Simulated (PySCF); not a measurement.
**UPBE/STO-3G run of AlHBr (SMILES [AlH][Br])**

What is the energy change on altering one bond length of AlHBr at UPBE/STO-3G? Input form: a Python script.

Program for the calculation: PySCF 2.14.0.

41 further runs of the same task are left out: 30 for a known fault of the program, 11 set aside as unsound or not needed.

### Step 1. The system as given

AlHBr has 3 atoms, charge 0, and is taken as a doublet. SMILES: `[AlH][Br]`. Geometry: relaxed at PBE0-D4/def2-TZVP.

Bond lengths: Al1–Br2 2.275 Å, Al1–H3 1.602 Å. Angles: Br2–Al1–H3 115.7°.

### Step 2. A single-point energy at UPBE/STO-3G

Input file run.py:

```python
from pyscf import gto, dft

molecule = gto.M(
    atom='''
Al    -0.560682    -1.186748    -0.451834
Br     2.994271     0.016252     1.646140
H     -2.454565     1.048042    -1.219440
''',
    spin=1,
    unit='bohr',
    basis='sto-3g',
    verbose=4,
    max_memory=1860,
)

mf = dft.UKS(molecule, xc='pbe')
mf.conv_tol = 1e-10
mf.grids.level = 5
mf.kernel()
if not mf.converged:
    mf = mf.newton().run(mf.mo_coeff, mf.mo_occ)

e_tot = mf.e_tot
print('Final energy', e_tot)
```

Command:

```console
$ OMP_NUM_THREADS=1 python run.py
```

Standard output:

```text
PySCF version 2.14.0

[INPUT] num. atoms = 3
[INPUT] num. electrons = 49
[INPUT] charge = 0
[INPUT] spin (= nelec alpha-beta = 2S) = 1
[INPUT] symmetry False subgroup None
[INPUT] Mole.unit = bohr
[INPUT] Symbol           X                Y                Z      unit          X                Y                Z       unit  Magmom
[INPUT]  1 Al    -0.296700136973  -0.627999996705  -0.239100255919 AA   -0.560682000000  -1.186748000000  -0.451834000000 Bohr   0.0
[INPUT]  2 Br     1.584499976519   0.008600188032   0.871099773984 AA    2.994271000000   0.016252000000   1.646140000000 Bohr   0.0
[INPUT]  3 H     -1.298899860722   0.554599942487  -0.645299858084 AA   -2.454565000000   1.048042000000  -1.219440000000 Bohr   0.0

nuclear repulsion = 115.724112802863
number of shells = 14
number of NR pGTOs = 84
number of NR cGTOs = 28
basis = sto-3g
ecp = {}

******** <class 'pyscf.dft.uks.UKS'> ********
method = UKS
initial guess = minao
damping factor = 0
level_shift factor = 0
DIIS = <class 'pyscf.scf.diis.CDIIS'>
diis_start_cycle = 1
diis_space = 8
diis_damp = 0
SCF conv_tol = 1e-10
SCF conv_tol_grad = None
SCF max_cycles = 50
direct_scf = True
direct_scf_tol = 1e-13
number electrons alpha = 25  beta = 24
XC library pyscf.dft.libxc version 7.0.0
    S. Lehtola, C. Steigemann, M. J.T. Oliveira, and M. A.L. Marques.,  SoftwareX 7, 1–5 (2018)
XC functionals = pbe
    J. P. Perdew, K. Burke, and M. Ernzerhof.,  Phys. Rev. Lett. 77, 3865 (1996)
    J. P. Perdew, K. Burke, and M. Ernzerhof.,  Phys. Rev. Lett. 78, 1396 (1997)
    J. P. Perdew, K. Burke, and M. Ernzerhof.,  Phys. Rev. Lett. 77, 3865 (1996)
    J. P. Perdew, K. Burke, and M. Ernzerhof.,  Phys. Rev. Lett. 78, 1396 (1997)
radial grids:
    Treutler-Ahlrichs [JCP 102, 346 (1995); DOI:10.1063/1.469408] (M4) radial grids

becke partition: Becke, JCP 88, 2547 (1988); DOI:10.1063/1.454033
pruning grids: <function nwchem_prune>
grids dens level: 5
symmetrized grids: False
atomic radii adjust function: <function treutler_atomic_radii_adjust>
small_rho_cutoff = 0
Set gradient conv threshold to 1e-05
tot grids = 111328
init E= -2781.93570209216
[... the frontier-level lines of each cycle are left out ...]


cycle= 1 E= -2785.40371295843  delta_E= -3.47  |g|= 0.252  |ddm|= 1.54
cycle= 2 E= -2784.68110654458  delta_E= 0.723  |g|= 0.943  |ddm|= 2.37
cycle= 3 E= -2785.49475441051  delta_E= -0.814  |g|= 0.0528  |ddm|= 1.74
cycle= 4 E= -2785.49678104299  delta_E= -0.00203  |g|= 0.0207  |ddm|= 0.143
cycle= 5 E= -2785.49737482383  delta_E= -0.000594  |g|= 0.00207  |ddm|= 0.0639
cycle= 6 E= -2785.49738075003  delta_E= -5.93e-06  |g|= 0.000347  |ddm|= 0.00684
cycle= 7 E= -2785.49738091549  delta_E= -1.65e-07  |g|= 1.93e-05  |ddm|= 0.00108
cycle= 8 E= -2785.49738091609  delta_E= -5.94e-10  |g|= 1.76e-06  |ddm|= 6.72e-05
cycle= 9 E= -2785.49738091609  delta_E= -3.64e-12  |g|= 5.11e-07  |ddm|= 9.12e-06
Extra cycle  E= -2785.49738091609  delta_E= -4.55e-13  |g|= 6.11e-07  |ddm|= 3.05e-06
converged SCF energy = -2785.49738091609  <S^2> = 0.75203088  2S+1 = 2.0020298
Final energy -2785.4973809160897
```

Run time: 3.6 s. Hardware: 1 thread of Arm Neoverse V2, shared host; peak memory 0.23 GiB.

### Step 3. The distorted shape, same level

Input file input.py:

```python
from pyscf import gto, dft

mol = gto.M(
    atom='Al -1.237333 -0.946311 -0.794220; Br 1.584500 0.008600 0.871100; H -2.239533 0.236289 -1.200420',
    basis='sto-3g',
    max_memory=1860,
    spin=1,
    verbose=4,
)

calc0 = dft.UKS(mol)
calc0.xc = 'pbe'
calc0.conv_tol = 1e-10
calc0.grids.level = 5
calc0.kernel()
if not calc0.converged:
    calc0 = calc0.newton().run(calc0.mo_coeff, calc0.mo_occ)

etot = calc0.e_tot
print(f'total energy: {etot:.8f} hartree')
```

Command:

```console
$ OMP_NUM_THREADS=1 python input.py
```

Standard output:

```text
PySCF version 2.14.0

[INPUT] num. atoms = 3
[INPUT] num. electrons = 49
[INPUT] charge = 0
[INPUT] spin (= nelec alpha-beta = 2S) = 1
[INPUT] symmetry False subgroup None
[INPUT] Mole.unit = angstrom
[INPUT] Symbol           X                Y                Z      unit          X                Y                Z       unit  Magmom
[INPUT]  1 Al    -1.237333000000  -0.946311000000  -0.794220000000 AA   -2.338220494886  -1.788268618663  -1.500858282652 Bohr   0.0
[INPUT]  2 Br     1.584500000000   0.008600000000   0.871100000000 AA    2.994271044373   0.016251644671   1.646140427109 Bohr   0.0
[INPUT]  3 H     -2.239533000000   0.236289000000  -1.200420000000 AA   -4.232104016926   0.446521496247  -2.268465034450 Bohr   0.0

nuclear repulsion = 79.0944295299073
number of shells = 14
number of NR pGTOs = 84
number of NR cGTOs = 28
basis = sto-3g
ecp = {}

******** <class 'pyscf.dft.uks.UKS'> ********
method = UKS
initial guess = minao
damping factor = 0
level_shift factor = 0
DIIS = <class 'pyscf.scf.diis.CDIIS'>
diis_start_cycle = 1
diis_space = 8
diis_damp = 0
SCF conv_tol = 1e-10
SCF conv_tol_grad = None
SCF max_cycles = 50
direct_scf = True
direct_scf_tol = 1e-13
number electrons alpha = 25  beta = 24
XC library pyscf.dft.libxc version 7.0.0
    S. Lehtola, C. Steigemann, M. J.T. Oliveira, and M. A.L. Marques.,  SoftwareX 7, 1–5 (2018)
XC functionals = pbe
    J. P. Perdew, K. Burke, and M. Ernzerhof.,  Phys. Rev. Lett. 77, 3865 (1996)
    J. P. Perdew, K. Burke, and M. Ernzerhof.,  Phys. Rev. Lett. 78, 1396 (1997)
    J. P. Perdew, K. Burke, and M. Ernzerhof.,  Phys. Rev. Lett. 77, 3865 (1996)
    J. P. Perdew, K. Burke, and M. Ernzerhof.,  Phys. Rev. Lett. 78, 1396 (1997)
radial grids:
    Treutler-Ahlrichs [JCP 102, 346 (1995); DOI:10.1063/1.469408] (M4) radial grids

becke partition: Becke, JCP 88, 2547 (1988); DOI:10.1063/1.454033
pruning grids: <function nwchem_prune>
grids dens level: 5
symmetrized grids: False
atomic radii adjust function: <function treutler_atomic_radii_adjust>
small_rho_cutoff = 0
Set gradient conv threshold to 1e-05
tot grids = 111328
init E= -2781.63298692506
[... the frontier-level lines of each cycle are left out ...]


cycle= 1 E= -2785.24700884718  delta_E= -3.61  |g|= 0.187  |ddm|= 1.35


cycle= 2 E= -2779.76698305098  delta_E= 5.48  |g|= 0.839  |ddm|= 3.86
cycle= 3 E= -2785.37951477975  delta_E= -5.61  |g|= 0.0551  |ddm|= 3.62
cycle= 4 E= -2785.3464074895  delta_E= 0.0331  |g|= 0.0933  |ddm|= 1.32
cycle= 5 E= -2785.38026453163  delta_E= -0.0339  |g|= 0.0546  |ddm|= 1.42
cycle= 6 E= -2785.38102791017  delta_E= -0.000763  |g|= 0.0523  |ddm|= 0.0306
cycle= 7 E= -2785.38144736264  delta_E= -0.000419  |g|= 0.051  |ddm|= 0.0322
cycle= 8 E= -2785.3851877805  delta_E= -0.00374  |g|= 0.0368  |ddm|= 0.0868
cycle= 9 E= -2785.38903401029  delta_E= -0.00385  |g|= 0.00591  |ddm|= 0.281
cycle= 10 E= -2785.38908126034  delta_E= -4.73e-05  |g|= 0.00457  |ddm|= 0.126
cycle= 11 E= -2785.38898267953  delta_E= 9.86e-05  |g|= 0.00655  |ddm|= 0.163
cycle= 12 E= -2785.38908311647  delta_E= -0.0001  |g|= 0.00445  |ddm|= 0.0551
cycle= 13 E= -2785.38914909227  delta_E= -6.6e-05  |g|= 0.000176  |ddm|= 0.0559
cycle= 14 E= -2785.38914914832  delta_E= -5.61e-08  |g|= 5.28e-05  |ddm|= 0.00146
cycle= 15 E= -2785.38914917156  delta_E= -2.32e-08  |g|= 1.85e-05  |ddm|= 0.00289
cycle= 16 E= -2785.38914917401  delta_E= -2.45e-09  |g|= 6.07e-06  |ddm|= 0.00136
cycle= 17 E= -2785.38914917525  delta_E= -1.24e-09  |g|= 2.62e-06  |ddm|= 0.000695
cycle= 18 E= -2785.3891491753  delta_E= -5.18e-11  |g|= 1.21e-06  |ddm|= 0.000111
Extra cycle  E= -2785.389149175  delta_E= 3.01e-10  |g|= 9.77e-06  |ddm|= 0.000126
converged SCF energy = -2785.389149175  <S^2> = 0.75464651  2S+1 = 2.0046411
total energy: -2785.38914918 hartree
```

Run time: 6 s. Hardware: 1 thread of Arm Neoverse V2, shared host; peak memory 0.23 GiB.

### Step 4. Results

At UPBE/STO-3G:

| quantity | value |
| --- | --- |
| first shape: total energy | -2785.49738 Eh |
| first shape: dipole moment | 2.84 D |
| first shape: HOMO energy (highest over α and β) | -0.97 eV |
| first shape: LUMO energy (lowest over α and β) | 0.73 eV |
| first shape: ⟨S²⟩ | 0.752 |
| distorted shape: total energy | -2785.38915 Eh |
| distorted shape: dipole moment | 5.42 D |
| distorted shape: HOMO energy (highest over α and β) | -1.30 eV |
| distorted shape: LUMO energy (lowest over α and β) | -1.20 eV |
| distorted shape: ⟨S²⟩ | 0.755 |
| energy change with the Al1–Br2 bond stretched from 2.275 to 3.413 Å | 2.945 eV |

**Reading.** With the Al1–Br2 bond stretched from 2.275 to 3.413 Å the energy rises by 2.95 eV (284 kJ/mol). The first shape isn't relaxed at this level, so the change isn't measured from a minimum. The minimal basis adds a large error of its own.
